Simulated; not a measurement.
**2 layers of WS2 (Tungstenite): band edges up the ladder**

Take 2 layers of WS2 (Tungstenite) out of the relaxed bulk and relax. Aim: the gap, band edges and levels at named points of 2 layers of WS2 (Tungstenite).

Program: an electronic-structure code. Level of theory: DFT PBE+D3(BJ), scalar-relativistic, plane waves, PAW. These are calculated values, not measurements.

That is the level of the relaxation; later steps name their own.

2 further runs of the same task are left out: 2 set aside as unsound or not needed.

## (1) Starting point

It takes space group R3m (No. 160, trigonal). Conventional cell: a = 3.157 Å, b = 3.157 Å, c = 18.117 Å, α = 90.00°, β = 90.00°, γ = 120.00°. W (site symmetry 3m) has 6 S at 2.41 Å as nearest neighbours. S (site symmetry 3m) is surrounded by 3 W at 2.41 Å.

Structure file:

```cif
data_structure
_symmetry_space_group_name_H-M 'P 1'
_symmetry_Int_Tables_number 1
_cell_length_a 6.3080
_cell_length_b 6.3080
_cell_length_c 6.3080
_cell_angle_alpha 28.984
_cell_angle_beta 28.984
_cell_angle_gamma 28.984
_cell_volume 52.13
loop_
_atom_site_label
_atom_site_type_symbol
_atom_site_fract_x
_atom_site_fract_y
_atom_site_fract_z
_atom_site_occupancy
W1 W 0.00066 0.00066 0.00066 1
S1 S 0.24721 0.24721 0.24721 1
S2 S 0.42083 0.42083 0.42083 1
```

This cell was relaxed beforehand with the same method: volume 17.38 Å³/atom, gap on the mesh 0.91 eV.

## (2) A first look at the start, sheet

File input.yaml:

```yaml
crystal:
  lattice:
    - [3.1570596878, 0.0, 0.0]
    - [-1.5785298439, 2.7340938909, 0.0]
    - [0.0, 0.0, 44.3688380902]
  atoms:
    - { symbol: S, position: [0.3333333333, 0.6666666667, 0.3964992161] }
    - { symbol: W, position: [0.6666666667, 0.3333333333, 0.4319597311] }
    - { symbol: S, position: [0.3333333333, 0.6666666667, 0.4673935163] }
    - { symbol: S, position: [0.0, 0.0, 0.5326064837] }
    - { symbol: W, position: [0.3333333333, 0.6666666667, 0.5680669986] }
    - { symbol: S, position: [0.0, 0.0, 0.6035007839] }
  periodic: [true, true, false]
basis:
  ecutwfc: 420
kpoints:
  mp_grid: { grid: [6, 6, 1] }
hamiltonian:
  xc: pbe
  dispersion: d3bj
scf:
  occupations: { method: gaussian, width: 0.1 }
output:
  forces: true
  stress: true
  eigenvalues: true
```

Command:

```
> dft run input.yaml --threads 2 --pin off --max-ram 5120MiB --backend cpu --events-out ev --progress --plain --runs-dir out
```

Output, cut to the lines that bear on the results:

```text
[...]
SCF converged after 10 iterations
Free energy (F): -24384.997540 eV
[...]
E sigma→0 (E₀):  -24384.997540 eV
Fermi energy:    -4.551357 eV
[...]
--- Forces (eV/Å), atoms counted from 1 ---
  atom   1  S      0.00000000     0.00000000    -0.07042794
  atom   2  W     -0.00000000    -0.00000000     0.04630491
  atom   3  S      0.00000000     0.00000000     0.01403494
  atom   4  S     -0.00000000     0.00000000    -0.01458054
  atom   5  W      0.00000000    -0.00000000    -0.05676785
  atom   6  S      0.00000000    -0.00000000     0.08145582
[...]
--- 2D stress c σ (N/m, compression-positive) ---
        0.360973       0.000000       0.000000
        0.000000       0.360973       0.000000
        0.000000       0.000000       0.000000
  P = ½ c Tr σ = 0.3610 N/m
--- Band table (eV; the first three rows and the last of 7) ---
[...]
```

Run time: 4.2 s. Hardware: 2 threads of Intel Xeon Platinum 8375C at 2.90GHz (Ice Lake), shared host; peak memory 0.6 GiB.

Read-out: largest force 0.08 eV/Å, gap on this mesh 1.35 eV. The gap decides the next run's mesh: 12×12×1 points and a smearing of 0.02 eV.

[end of part 1 of 4]
